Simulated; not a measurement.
# C2H6ClGaO2: a spread of methods and bases

How do the results and run time of C2H6ClGaO2 respond when the settings are drawn wide?

The runs use an electronic-structure code, Gaussian basis; the settings change from run to run.

## 1. The geometry

An earlier PBE0-D4 in a triple-zeta def2 set relaxation fixed the geometry.

SMILES `C[O][Ga]([Cl])[O]C`, 12 atoms, charge 0, spin multiplicity 1.

Atoms are counted from 1 here; the program's logs count them from 0.

Bond lengths: C1–O2 1.408 Å, C1–H7 1.096 Å, C1–H8 1.093 Å, C1–H9 1.096 Å, O2–Ga3 1.769 Å, Ga3–Cl4 2.113 Å, Ga3–O5 1.769 Å, O5–C6 1.408 Å, C6–H10 1.096 Å, C6–H11 1.093 Å, C6–H12 1.096 Å. Angles: O2–C1–H7 112.8°, O2–C1–H8 107.9°, O2–C1–H9 112.0°, H7–C1–H8 107.8°, H7–C1–H9 108.2°, H8–C1–H9 107.9°, C1–O2–Ga3 125.2°, O2–Ga3–Cl4 116.8°, O2–Ga3–O5 126.3°, Cl4–Ga3–O5 116.8°, Ga3–O5–C6 125.2°, O5–C6–H10 112.0°, O5–C6–H11 107.9°, O5–C6–H12 112.8°, H10–C6–H11 107.9°, H10–C6–H12 108.2°, H11–C6–H12 107.8°.

## 2. wB97/ANO-RCC-VTZP

Set apart from the defaults: charge +1, multiplicity 2, a grid of angular degree 23, the search for lower states set to light.

File in.yaml:

```yaml
crystal:
  periodic: [false, false, false]
  atoms:
    - {symbol: C, position_ang: [-1.191841, -1.438213, -0.161955]}
    - {symbol: O, position_ang: [-1.542331, -0.430526, 0.757193]}
    - {symbol: Ga, position_ang: [-0.590296, 1.022690, 1.089333]}
    - {symbol: Cl, position_ang: [-1.373167, 2.370525, 2.515540]}
    - {symbol: O, position_ang: [0.953178, 1.457281, 0.342819]}
    - {symbol: C, position_ang: [1.636012, 0.686442, -0.617747]}
    - {symbol: H, position_ang: [-0.171136, -1.809884, -0.016478]}
    - {symbol: H, position_ang: [-1.877174, -2.277836, -0.018616]}
    - {symbol: H, position_ang: [-1.288351, -1.098563, -1.199631]}
    - {symbol: H, position_ang: [2.071484, -0.219993, -0.181657]}
    - {symbol: H, position_ang: [2.453303, 1.292857, -1.017114]}
    - {symbol: H, position_ang: [0.997216, 0.390022, -1.457487]}
basis:
  gaussian: {orbitals: ANO-RCC-VTZP, final_grid: {core_spheres: 8, valence_spheres: 7, degree: 23}}
total_charge: 1
magnetization: {spin_polarized: true, initial_magnetization: 1}
hamiltonian: {xc: {name: wB97}}
scf: {lower_state_search: light}
output: {forces: true}
```

Started as:

```
> dft run in.yaml --threads 4 --pin off --events-out ev --progress --plain --max-ram 11315MiB
```

Standard output (excerpt; [...] marks lines left out):

```text
Functional definition: wB97
  name "wB97"
  cite "Chai & Head-Gordon, J. Chem. Phys. 128, 084106 (2008) doi:10.1063/1.2834918"
  cite "Becke, J. Chem. Phys. 107, 8554 (1997) doi:10.1063/1.475007"
[...]
  # The coefficients of nought are those of the uniform gas.
[...]
      + integral(e_c_pw_opposite_spin*poly(b97_u_opposite, 1, cos1, cos2, cos3, cos4))
1973 factors; their error is unknown
639 factors; integrals over basis functions are off by at most 1.7e-5 eV
[...]
mean field -71726.02688503 eV, -2635.8828703777 hartree, gradient 4.0e-6 eV, S^2 0.758695; 8 other end points of the search recorded, 0 dependent functions left out
[...]
reference -71726.02686444 eV, -2635.8828696211 hartree; 41, 40 occupied and 240, 241 virtual orbitals, 1973 factors
Total energy: -71726.02686444 eV, -2635.8828696211 hartree
Relativity: scalar
Atom 0 at    -1.191841    -1.438213    -0.161955 Å, force     0.026564    -0.697030    -0.468518 eV/Å
Atom 1 at    -1.542331    -0.430526     0.757193 Å, force     0.931380     1.131829     0.151722 eV/Å
Atom 2 at    -0.590296     1.022690     1.089333 Å, force    -4.090894    -0.448743     2.373652 eV/Å
Atom 3 at    -1.373167     2.370525     2.515540 Å, force     0.679948    -0.610460    -0.859565 eV/Å
Atom 4 at     0.953178     1.457281     0.342819 Å, force     2.605458    -0.455521    -1.703611 eV/Å
Atom 5 at     1.636012     0.686442    -0.617747 Å, force     0.474802     1.646355    -0.549195 eV/Å
Atom 6 at    -0.171136    -1.809884    -0.016478 Å, force     0.045986    -0.006381     0.092142 eV/Å
Atom 7 at    -1.877174    -2.277836    -0.018616 Å, force     0.051252     0.113919     0.016122 eV/Å
Atom 8 at    -1.288351    -1.098563    -1.199631 Å, force    -0.050435     0.089223    -0.002635 eV/Å
Atom 9 at     2.071484    -0.219993    -0.181657 Å, force    -0.204309    -0.395311     0.467114 eV/Å
Atom 10 at     2.453303     1.292857    -1.017114 Å, force     0.060929    -0.034445     0.257315 eV/Å
Atom 11 at     0.997216     0.390022    -1.457487 Å, force    -0.530681    -0.333436     0.225457 eV/Å
Dipole moment:     1.227978    -0.493328    -1.127902 e Å
```

Wall time 1.9 min (4 threads of Arm Neoverse V1, shared host); peak memory 2.2 GiB.

Largest force 4.751 eV/Å, ⟨S²⟩ 0.759.

## 3. LC-wPBE/cc-pVTZ

This run has multiplicity 3, restricted open-shell orbitals.

Edit in.yaml of step 2 so:

```diff
@@ -16,7 +16,5 @@
 basis:
-  gaussian: {orbitals: ANO-RCC-VTZP, final_grid: {core_spheres: 8, valence_spheres: 7, degree: 23}}
-total_charge: 1
-magnetization: {spin_polarized: true, initial_magnetization: 1}
-hamiltonian: {xc: {name: wB97}}
-scf: {lower_state_search: light}
+  gaussian: {orbitals: cc-pVTZ}
+magnetization: {spin_polarized: false, initial_magnetization: 2}
+hamiltonian: {xc: {name: LC-wPBE}}
 output: {forces: true}
```

Same command.

Standard output (excerpt; [...] marks lines left out):

```text
Functional definition: LC-wPBE
  name "LC-wPBE"
  cite "Vydrov & Scuseria, J. Chem. Phys. 125, 234109 (2006) doi:10.1063/1.2409292"
  cite "Heyd & Scuseria, J. Chem. Phys. 120, 7274 (2004) doi:10.1063/1.1668634"
  cite "Ernzerhof & Perdew, J. Chem. Phys. 109, 3313 (1998) doi:10.1063/1.476928"
  cite "Perdew, Burke & Ernzerhof, Phys. Rev. Lett. 77, 3865 (1996) doi:10.1103/PhysRevLett.77.3865"
  parent pbe
[...]
1658 factors; their error is unknown
482 factors; integrals over basis functions are off by at most 3.9e-5 eV
[...]
mean field -71152.75510989 eV, -2614.8155212190 hartree, gradient 7.9e-6 eV, S^2 2.000000; 12 other end points of the search recorded, 0 dependent functions left out
[...]
reference -71152.75510990 eV, -2614.8155212193 hartree; 42, 40 occupied and 239, 241 virtual orbitals, 1658 factors
Total energy: -71152.75510990 eV, -2614.8155212193 hartree
[...]
Atom 2 at    -0.590296     1.022690     1.089333 Å, force    -4.041442    -1.544145     2.141706 eV/Å
Atom 3 at    -1.373167     2.370525     2.515540 Å, force    -0.506163     0.864724     0.794456 eV/Å
Atom 4 at     0.953178     1.457281     0.342819 Å, force     5.388794     0.848090    -2.932952 eV/Å
Atom 5 at     1.636012     0.686442    -0.617747 Å, force     0.783263     1.199932    -0.691726 eV/Å
Atom 6 at    -0.171136    -1.809884    -0.016478 Å, force     0.026740    -0.008373     0.034924 eV/Å
Atom 7 at    -1.877174    -2.277836    -0.018616 Å, force     0.100358    -0.002410    -0.088813 eV/Å
Atom 8 at    -1.288351    -1.098563    -1.199631 Å, force    -0.006196    -0.007207    -0.005945 eV/Å
Atom 9 at     2.071484    -0.219993    -0.181657 Å, force    -0.392613    -0.078061     0.378426 eV/Å
Atom 10 at     2.453303     1.292857    -1.017114 Å, force    -0.011969    -0.117180     0.182911 eV/Å
Atom 11 at     0.997216     0.390022    -1.457487 Å, force    -0.414581    -0.179400     0.415319 eV/Å
Dipole moment:     1.108595    -0.382096    -1.052449 e Å
```

Wall time 64 s (4 threads of Arm Neoverse V1, shared host); peak memory 1.5 GiB.

Largest force 6.194 eV/Å, dipole 7.57 D.

## 4. B3LYP/def2-mTZVP

Set apart from the defaults: charge -1, multiplicity 2.

Edit in.yaml of step 3 so:

```diff
@@ -16,5 +16,5 @@
 basis:
-  gaussian: {orbitals: cc-pVTZ}
-magnetization: {spin_polarized: false, initial_magnetization: 2}
-hamiltonian: {xc: {name: LC-wPBE}}
-output: {forces: true}
+  gaussian: {orbitals: def2-mTZVP}
+total_charge: -1
+magnetization: {spin_polarized: true, initial_magnetization: 1}
+hamiltonian: {xc: {name: B3LYP}}
```

Launched as before.

Standard output (excerpt; [...] marks lines left out):

```text
Functional definition: B3LYP
  name "B3LYP"
  cite "Stephens, Devlin, Chabalowski & Frisch, J. Phys. Chem. 98, 11623 (1994) doi:10.1021/j100096a001"
  cite "Becke, Phys. Rev. A 38, 3098 (1988) doi:10.1103/PhysRevA.38.3098"
  cite "Lee, Yang & Parr, Phys. Rev. B 37, 785 (1988) doi:10.1103/PhysRevB.37.785"
  cite "Vosko, Wilk & Nusair, Can. J. Phys. 58, 1200 (1980) doi:10.1139/p80-159"
[...]
1510 factors; integrals over basis functions are off by at most 1.0e-3 eV
[...]
mean field -71172.60420196 eV, -2615.5449618981 hartree, gradient 1.2e-5 eV, S^2 0.751699; 3 other end points of the search recorded, 0 dependent functions left out
reference -71172.60449877 eV, -2615.5449728057 hartree; 42, 41 occupied and 120, 121 virtual orbitals, 1510 factors
Total energy: -71172.60449877 eV, -2615.5449728057 hartree
```

Wall time 9 s (4 threads of Arm Neoverse V1, shared host); peak memory 0.68 GiB.

⟨S²⟩ 0.752.

## 5. r2SCAN0/cc-pVTZ

Edit in.yaml of step 4 so:

```diff
@@ -16,5 +16,3 @@
 basis:
-  gaussian: {orbitals: def2-mTZVP}
-total_charge: -1
-magnetization: {spin_polarized: true, initial_magnetization: 1}
-hamiltonian: {xc: {name: B3LYP}}
+  gaussian: {orbitals: cc-pVTZ}
+hamiltonian: {xc: {name: r2SCAN0}}
```

Same command.

Standard output (excerpt; [...] marks lines left out):

```text
Functional definition: r2SCAN0
  name "r2SCAN0"
  cite "Bursch, Neugebauer, Ehlert & Grimme, J. Chem. Phys. 156, 134105 (2022) doi:10.1063/5.0086040"
  cite "Furness, Kaplan, Ning, Perdew & Sun, J. Phys. Chem. Lett. 11, 8208 (2020) doi:10.1021/acs.jpclett.0c02405"
  cite "Furness, Kaplan, Ning, Perdew & Sun, J. Phys. Chem. Lett. 11, 9248 (2020) doi:10.1021/acs.jpclett.0c03077"
  parent r2scan
[...]
1739 factors; their error is unknown
[...]
mean field -71166.78585671 eV, -2615.3311416542 hartree, gradient 6.5e-5 eV, S^2 0.000000; 0 other end points of the search recorded, 0 dependent functions left out
reference -71166.78586819 eV, -2615.3311420758 hartree; 41, 41 occupied and 240, 240 virtual orbitals, 1739 factors
Total energy: -71166.78586819 eV, -2615.3311420758 hartree
```

Run time: 9 s. Hardware: 4 threads of Arm Neoverse V1, shared host; peak memory 0.77 GiB.

## 6. revPBE/aug-pcseg-2

Set apart from the defaults: charge +1, multiplicity 2, atoms shaken by 0.03 Å, relativity set to scalar.

File in.yaml:

```yaml
crystal:
  periodic: [false, false, false]
  atoms:
    - {symbol: C, position_ang: [-1.170271, -1.445753, -0.145542]}
    - {symbol: O, position_ang: [-1.642647, -0.389466, 0.735308]}
    - {symbol: Ga, position_ang: [-0.611925, 0.976998, 1.096399]}
    - {symbol: Cl, position_ang: [-1.352772, 2.415939, 2.509214]}
    - {symbol: O, position_ang: [0.977591, 1.422482, 0.288157]}
    - {symbol: C, position_ang: [1.606337, 0.757709, -0.636327]}
    - {symbol: H, position_ang: [-0.151815, -1.778438, -0.003075]}
    - {symbol: H, position_ang: [-1.863709, -2.255988, -0.018691]}
    - {symbol: H, position_ang: [-1.287961, -1.086547, -1.174181]}
    - {symbol: H, position_ang: [2.060787, -0.240786, -0.143211]}
    - {symbol: H, position_ang: [2.497068, 1.274541, -0.978920]}
    - {symbol: H, position_ang: [0.968154, 0.410689, -1.481646]}
basis:
  gaussian: {orbitals: aug-pcseg-2}
total_charge: 1
magnetization: {spin_polarized: true, initial_magnetization: 1}
hamiltonian: {xc: {name: revPBE}, pseudopotentials: {relativity: scalar}}
output: {forces: true}
```

Launched as before.

Standard output (excerpt; [...] marks lines left out):

```text
Functional definition: revPBE
  name "revPBE"
  cite "Zhang & Yang, Phys. Rev. Lett. 80, 890 (1998) doi:10.1103/PhysRevLett.80.890"
  cite "Perdew, Burke & Ernzerhof, Phys. Rev. Lett. 77, 3865 (1996) doi:10.1103/PhysRevLett.77.3865"
[...]
1931 factors; their error is unknown
[...]
mean field -71605.22766726 eV, -2631.4435810053 hartree, gradient 1.3e-5 eV, S^2 0.753754; 10 other end points of the search recorded, 0 dependent functions left out
[...]
reference -71605.22775911 eV, -2631.4435843807 hartree; 41, 40 occupied and 390, 391 virtual orbitals, 1931 factors
Total energy: -71605.22775911 eV, -2631.4435843807 hartree
Relativity: scalar
Atom 0 at    -1.170271    -1.445753    -0.145542 Å, force    -1.158757     0.627245     0.028241 eV/Å
Atom 1 at    -1.642647    -0.389466     0.735308 Å, force     0.166005    -1.449995    -0.665365 eV/Å
Atom 2 at    -0.611925     0.976998     1.096399 Å, force    -0.441134     2.032195     1.361761 eV/Å
Atom 3 at    -1.352772     2.415939     2.509214 Å, force     0.394640    -0.491906    -0.460606 eV/Å
Atom 4 at     0.977591     1.422482     0.288157 Å, force    -1.381482     1.803510     2.368458 eV/Å
Atom 5 at     1.606337     0.757709    -0.636327 Å, force     1.868534    -3.031394    -1.776790 eV/Å
Atom 6 at    -0.151815    -1.778438    -0.003075 Å, force     0.680648    -0.002594     0.314654 eV/Å
Atom 7 at    -1.863709    -2.255988    -0.018691 Å, force    -0.355814    -0.701473     0.150234 eV/Å
Atom 8 at    -1.287961    -1.086547    -1.174181 Å, force     0.117491     0.105251    -0.418442 eV/Å
Atom 9 at     2.060787    -0.240786    -0.143211 Å, force    -0.520870     0.946644    -0.807785 eV/Å
Atom 10 at     2.497068     1.274541    -0.978920 Å, force     0.444590     0.374864    -0.213051 eV/Å
Atom 11 at     0.968154     0.410689    -1.481646 Å, force     0.186148    -0.212347     0.118693 eV/Å
Dipole moment:     0.717626    -0.785300    -0.915354 e Å
```

Wall time 3.4 min (4 threads of Arm Neoverse V1, shared host); peak memory 3.2 GiB.

Largest force 3.980 eV/Å, ⟨S²⟩ 0.754.

(Part 1 of 2 ends here.)
